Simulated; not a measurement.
# C₃H₆AlB: one molecule under many settings

How do the results and run time of C₃H₆AlB respond when the settings are drawn wide?

Computed with an electronic-structure code, Gaussian basis. Level: the settings change from run to run.

## (1) The molecule

An earlier PBE0-D4 in a triple-zeta def2 set relaxation fixed the geometry.

11 atoms, charge 0, spin multiplicity 1.

Atoms are counted from 1 here; the program's logs count them from 0.

Bond lengths: B1–C2 1.535 Å, B1–H6 1.197 Å, B1–H7 1.199 Å, C2–C3 1.369 Å, C2–C5 1.526 Å, C3–Al4 1.914 Å, C3–H8 1.085 Å, Al4–C5 1.964 Å, Al4–H9 1.588 Å, C5–H10 1.092 Å, C5–H11 1.092 Å. Angles: C2–B1–H6 120.6°, C2–B1–H7 119.8°, H6–B1–H7 119.6°, B1–C2–C3 119.3°, B1–C2–C5 126.2°, C3–C2–C5 113.4°, C2–C3–Al4 85.8°, C2–C3–H8 122.2°, Al4–C3–H8 150.1°, C3–Al4–C5 77.3°, C3–Al4–H9 138.9°, C5–Al4–H9 140.6°, C2–C5–Al4 80.1°, C2–C5–H10 115.0°, C2–C5–H11 110.4°, Al4–C5–H10 123.7°, Al4–C5–H11 116.2°, H10–C5–H11 108.3°.

## (2) B97M-V/cc-pVDZ

Options: coordinates scaled by 1.05.

in.yaml

```yaml
crystal:
  periodic: [false, false, false]
  atoms:
    - {symbol: B, position_ang: [1.381879, 1.303389, -0.235831]}
    - {symbol: C, position_ang: [0.078072, 0.400701, 0.050378]}
    - {symbol: C, position_ang: [-0.233002, 0.022361, 1.402235]}
    - {symbol: Al, position_ang: [-1.118266, -1.590064, 0.592203]}
    - {symbol: C, position_ang: [-0.791504, -0.380375, -1.046069]}
    - {symbol: H, position_ang: [1.596470, 2.346246, 0.431551]}
    - {symbol: H, position_ang: [2.227901, 0.926612, -1.088401]}
    - {symbol: H, position_ang: [0.230308, 0.547152, 2.301371]}
    - {symbol: H, position_ang: [-1.414554, -3.185478, 0.976200]}
    - {symbol: H, position_ang: [-0.210974, -0.713390, -1.977092]}
    - {symbol: H, position_ang: [-1.677763, 0.262994, -1.384915]}
basis:
  gaussian: {orbitals: cc-pVDZ}
hamiltonian: {xc: {name: B97M-V}}
```

Started as:

```bash
dft run in.yaml --threads 2 --pin off --events-out ev --progress --plain --max-ram 4352MiB
```

Output:

```text
Functional definition: B97M-V
  name "B97M-V"
  cite "Mardirossian & Head-Gordon, J. Chem. Phys. 142, 074111 (2015) doi:10.1063/1.4907719"
  cite "Becke, J. Chem. Phys. 107, 8554 (1997) doi:10.1063/1.475007"
  cite "Vydrov & Van Voorhis, J. Chem. Phys. 133, 244103 (2010) doi:10.1063/1.3521275"
  # Of w^i u^j: cxij and so on, Table III.
  parameter cx00 = 1.000
  parameter cx01 = 1.308
  parameter cx02 = 1.901
  parameter cx10 = 0.416
  parameter cx11 = 3.070
  parameter css00 = 1.000
  parameter css02 = -1.855
  parameter css10 = -5.668
  parameter css32 = -20.497
  parameter css42 = -20.364
  parameter cos00 = 1.000
  parameter cos01 = 1.573
  parameter cos03 = -6.298
  parameter cos10 = 2.535
  parameter cos32 = -6.427
  parameter b = 6.0
  parameter c = 0.01
  gx(w, u) = cx00 + cx01*u + cx02*u^2 + (cx10 + cx11*u)*w
  gss(w, u) = css00 + css02*u^2 + css10*w + (css32*w^3 + css42*w^4)*u^2
  gos(w, u) = cos00 + cos01*u + cos03*u^3 + cos10*w + cos32*w^3*u^2
  exchange = spin_sum(e_x_unif_s*gx(b97_w, b97_u_x))
  correlation = spin_sum(e_c_pw_mod_same_spin*gss(b97_w, b97_u_same))
      + integral(e_c_pw_mod_opposite_spin*gos(b97_w_opposite, b97_u_opposite)) + vv10(b, c)
1295 factors; their error is unknown
mean field evaluation 1: about -10470.0691 eV, gradient 5.3e1 eV
mean field evaluation 2: about -10436.4039 eV, gradient 1.1e2 eV
mean field evaluation 4: about -10478.0031 eV, gradient 1.3e1 eV
mean field evaluation 8: about -10478.4491 eV, gradient 2.5e-1 eV
mean field evaluation 16: about -10478.3856 eV, gradient 8.8e-4 eV
mean field -10478.38559958 eV, -385.0735682798 hartree, gradient 2.9e-5 eV, S^2 0.000000; 0 other end points of the search recorded, 0 dependent functions left out
reference -10478.38566631 eV, -385.0735707318 hartree; 21, 21 occupied and 83, 83 virtual orbitals, 1295 factors
Total energy: -10478.38566631 eV, -385.0735707318 hartree
```

Wall time 8 s (2 threads of Arm Neoverse V2, shared host).

## (3) r2SCAN50/STO-3G

in.yaml

```yaml
crystal:
  periodic: [false, false, false]
  atoms:
    - {symbol: B, position_ang: [1.316075, 1.241322, -0.224601]}
    - {symbol: C, position_ang: [0.074354, 0.381620, 0.047979]}
    - {symbol: C, position_ang: [-0.221907, 0.021296, 1.335462]}
    - {symbol: Al, position_ang: [-1.065016, -1.514347, 0.564003]}
    - {symbol: C, position_ang: [-0.753813, -0.362261, -0.996256]}
    - {symbol: H, position_ang: [1.520447, 2.234520, 0.411001]}
    - {symbol: H, position_ang: [2.121811, 0.882487, -1.036573]}
    - {symbol: H, position_ang: [0.219341, 0.521098, 2.191782]}
    - {symbol: H, position_ang: [-1.347194, -3.033789, 0.929714]}
    - {symbol: H, position_ang: [-0.200927, -0.679419, -1.882945]}
    - {symbol: H, position_ang: [-1.597869, 0.250471, -1.318967]}
basis:
  gaussian: {orbitals: STO-3G}
hamiltonian: {xc: {name: r2SCAN50}}
output: {forces: true}
```

The command is unchanged.

Output, shortened:

```text
Functional definition: r2SCAN50
  name "r2SCAN50"
  cite "Bursch, Neugebauer, Ehlert & Grimme, J. Chem. Phys. 156, 134105 (2022) doi:10.1063/5.0086040"
  cite "Furness, Kaplan, Ning, Perdew & Sun, J. Phys. Chem. Lett. 11, 8208 (2020) doi:10.1021/acs.jpclett.0c02405"
  cite "Furness, Kaplan, Ning, Perdew & Sun, J. Phys. Chem. Lett. 11, 9248 (2020) doi:10.1021/acs.jpclett.0c03077"
  parent r2scan
[...]
454 factors; integrals over basis functions are off by at most 5.0e-5 eV
[...]
mean field -10350.48907620 eV, -380.3734577370 hartree, gradient 4.8e-5 eV, S^2 0.000000; 0 other end points of the search recorded, 0 dependent functions left out
[...]
reference -10350.48908021 eV, -380.3734578841 hartree; 21, 21 occupied and 14, 14 virtual orbitals, 454 factors
Total energy: -10350.48908021 eV, -380.3734578841 hartree
[...]
Atom 1 at     0.074354     0.381620     0.047979 Å, force     1.000361     0.998429     0.741568 eV/Å
Atom 2 at    -0.221907     0.021296     1.335462 Å, force    -0.905653    -1.352728    -2.035088 eV/Å
Atom 3 at    -1.065016    -1.514347     0.564003 Å, force     0.195097    -0.098883    -0.020737 eV/Å
Atom 4 at    -0.753813    -0.362261    -0.996256 Å, force    -0.541272    -1.373858     1.371099 eV/Å
Atom 5 at     1.520447     2.234520     0.411001 Å, force    -0.026719    -0.890988    -0.512123 eV/Å
Atom 6 at     2.121811     0.882487    -1.036573 Å, force    -0.664397     0.398136     0.700304 eV/Å
Atom 7 at     0.219341     0.521098     2.191782 Å, force     0.068715    -0.123034     0.088270 eV/Å
Atom 8 at    -1.347194    -3.033789     0.929714 Å, force     0.391503     2.021876    -0.470352 eV/Å
Atom 9 at    -0.200927    -0.679419    -1.882945 Å, force    -0.076061     0.023128     0.255961 eV/Å
Atom 10 at    -1.597869     0.250471    -1.318967 Å, force     0.177680    -0.089350     0.049482 eV/Å
Dipole moment:    -0.296293    -0.384254     0.147666 e Å
```

It took 1.6 s on 2 threads of Arm Neoverse V2, shared host.

Largest force 2.606 eV/Å, dipole 2.44 D.

## (4) BHLYP/6-31G*

Options: the search for lower states set to full.

in.yaml: that of step 3 with these lines changed.

```diff
@@ -15,4 +15,4 @@
 basis:
-  gaussian: {orbitals: STO-3G}
-hamiltonian: {xc: {name: r2SCAN50}}
-output: {forces: true}
+  gaussian: {orbitals: "6-31G*"}
+hamiltonian: {xc: {name: BHLYP}}
+scf: {lower_state_search: full}
```

Launched as before.

Output:

```text
Functional definition: BHLYP
  name "BHLYP"
  cite "Becke, J. Chem. Phys. 98, 1372 (1993) doi:10.1063/1.464304"
  cite "Becke, Phys. Rev. A 38, 3098 (1988) doi:10.1103/PhysRevA.38.3098"
  cite "Lee, Yang & Parr, Phys. Rev. B 37, 785 (1988) doi:10.1103/PhysRevB.37.785"
  parameter a = 0.5
  exchange = (1 - a)*b88_x + a*exact_x
  correlation = lyp_c
927 factors; integrals over basis functions are off by at most 9.7e-4 eV
mean field evaluation 1: about -10471.9185 eV, gradient 4.3e1 eV
mean field evaluation 2: about -10472.4349 eV, gradient 4.2e1 eV
mean field evaluation 4: about -10477.0716 eV, gradient 3.5e0 eV
mean field evaluation 8: about -10477.1174 eV, gradient 4.3e-1 eV
mean field evaluation 16: about -10477.1179 eV, gradient 1.8e-4 eV
mean field -10477.11793643 eV, -385.0269825183 hartree, gradient 7.5e-6 eV, S^2 0.000000; 0 other end points of the search recorded, 0 dependent functions left out
reference -10477.11812020 eV, -385.0269892715 hartree; 21, 21 occupied and 70, 70 virtual orbitals, 927 factors
Total energy: -10477.11812020 eV, -385.0269892715 hartree
```

Run time: 1.9 s. Hardware: 2 threads of Arm Neoverse V2, shared host.

## (5) HSE06/def2-mTZVPP

Set apart from the defaults: atoms shaken by 0.15 Å, D3(BJ) with three-body dispersion, the search for lower states set to off.

in.yaml

```yaml
crystal:
  periodic: [false, false, false]
  atoms:
    - {symbol: B, position_ang: [1.237504, 1.512858, -0.251241]}
    - {symbol: C, position_ang: [0.105195, 0.662415, -0.070102]}
    - {symbol: C, position_ang: [-0.279158, 0.208324, 1.069587]}
    - {symbol: Al, position_ang: [-0.969729, -1.559287, 0.168944]}
    - {symbol: C, position_ang: [-0.919730, -0.269606, -1.088670]}
    - {symbol: H, position_ang: [1.533740, 2.485225, 0.394147]}
    - {symbol: H, position_ang: [2.140480, 0.684686, -0.925515]}
    - {symbol: H, position_ang: [0.374639, 0.441102, 2.023417]}
    - {symbol: H, position_ang: [-1.569370, -2.885458, 0.888180]}
    - {symbol: H, position_ang: [0.065518, -0.648839, -1.777709]}
    - {symbol: H, position_ang: [-1.748459, 0.046145, -1.245925]}
basis:
  gaussian: {orbitals: def2-mTZVPP}
hamiltonian: {xc: {name: HSE06}, dispersion: d3bjatm}
scf: {lower_state_search: off}
output: {forces: true}
```

Same command.

Output, shortened:

```text
Functional definition: HSE06
  name "HSE06"
  cite "Heyd, Scuseria & Ernzerhof, J. Chem. Phys. 118, 8207 (2003) doi:10.1063/1.1564060"
  cite "Krukau, Vydrov, Izmaylov & Scuseria, J. Chem. Phys. 125, 224106 (2006) doi:10.1063/1.2404663"
  cite "Heyd & Scuseria, J. Chem. Phys. 120, 7274 (2004) doi:10.1063/1.1668634"
  cite "Ernzerhof & Perdew, J. Chem. Phys. 109, 3313 (1998) doi:10.1063/1.476928"
  cite "Perdew, Burke & Ernzerhof, Phys. Rev. Lett. 77, 3865 (1996) doi:10.1103/PhysRevLett.77.3865"
  parent pbe
[...]
  # The whole range is PBE's own exchange, as in plane waves. The composition of these papers is wPBEh.
[...]
1183 factors; integrals over basis functions are off by at most 1.0e-3 eV
110 factors; integrals over basis functions are off by at most 4.0e-7 eV
[...]
Atom 2 at    -0.279158     0.208324     1.069587 Å, force     1.469876    -2.982103     6.926915 eV/Å
Atom 3 at    -0.969729    -1.559287     0.168944 Å, force    -0.144631     0.020101     4.342931 eV/Å
Atom 4 at    -0.919730    -0.269606    -1.088670 Å, force    16.019201    -2.870950    -0.609801 eV/Å
Atom 5 at     1.533740     2.485225     0.394147 Å, force    -0.078071    -0.146416    -0.459275 eV/Å
Atom 6 at     2.140480     0.684686    -0.925515 Å, force    -1.150580     2.214625     0.885374 eV/Å
Atom 7 at     0.374639     0.441102     2.023417 Å, force    -1.509362     0.151544    -1.308584 eV/Å
Atom 8 at    -1.569370    -2.885458     0.888180 Å, force     0.380583     0.081298    -0.598369 eV/Å
Atom 9 at     0.065518    -0.648839    -1.777709 Å, force    -3.619703     1.110756    -0.043058 eV/Å
Atom 10 at    -1.748459     0.046145    -1.245925 Å, force    -9.880268     4.844933    -3.765107 eV/Å
Dipole moment:    -0.115191    -0.396985    -0.196277 e Å
Checks for a lower state left out: stability, starts, cluster_reference, orbital_swaps, neighbouring_geometries, increment
```

Run time: 2.6 s. Hardware: 2 threads of Arm Neoverse V2, shared host.

Largest force 16.286 eV/Å, dipole 2.20 D.

[end of part 1 of 2]
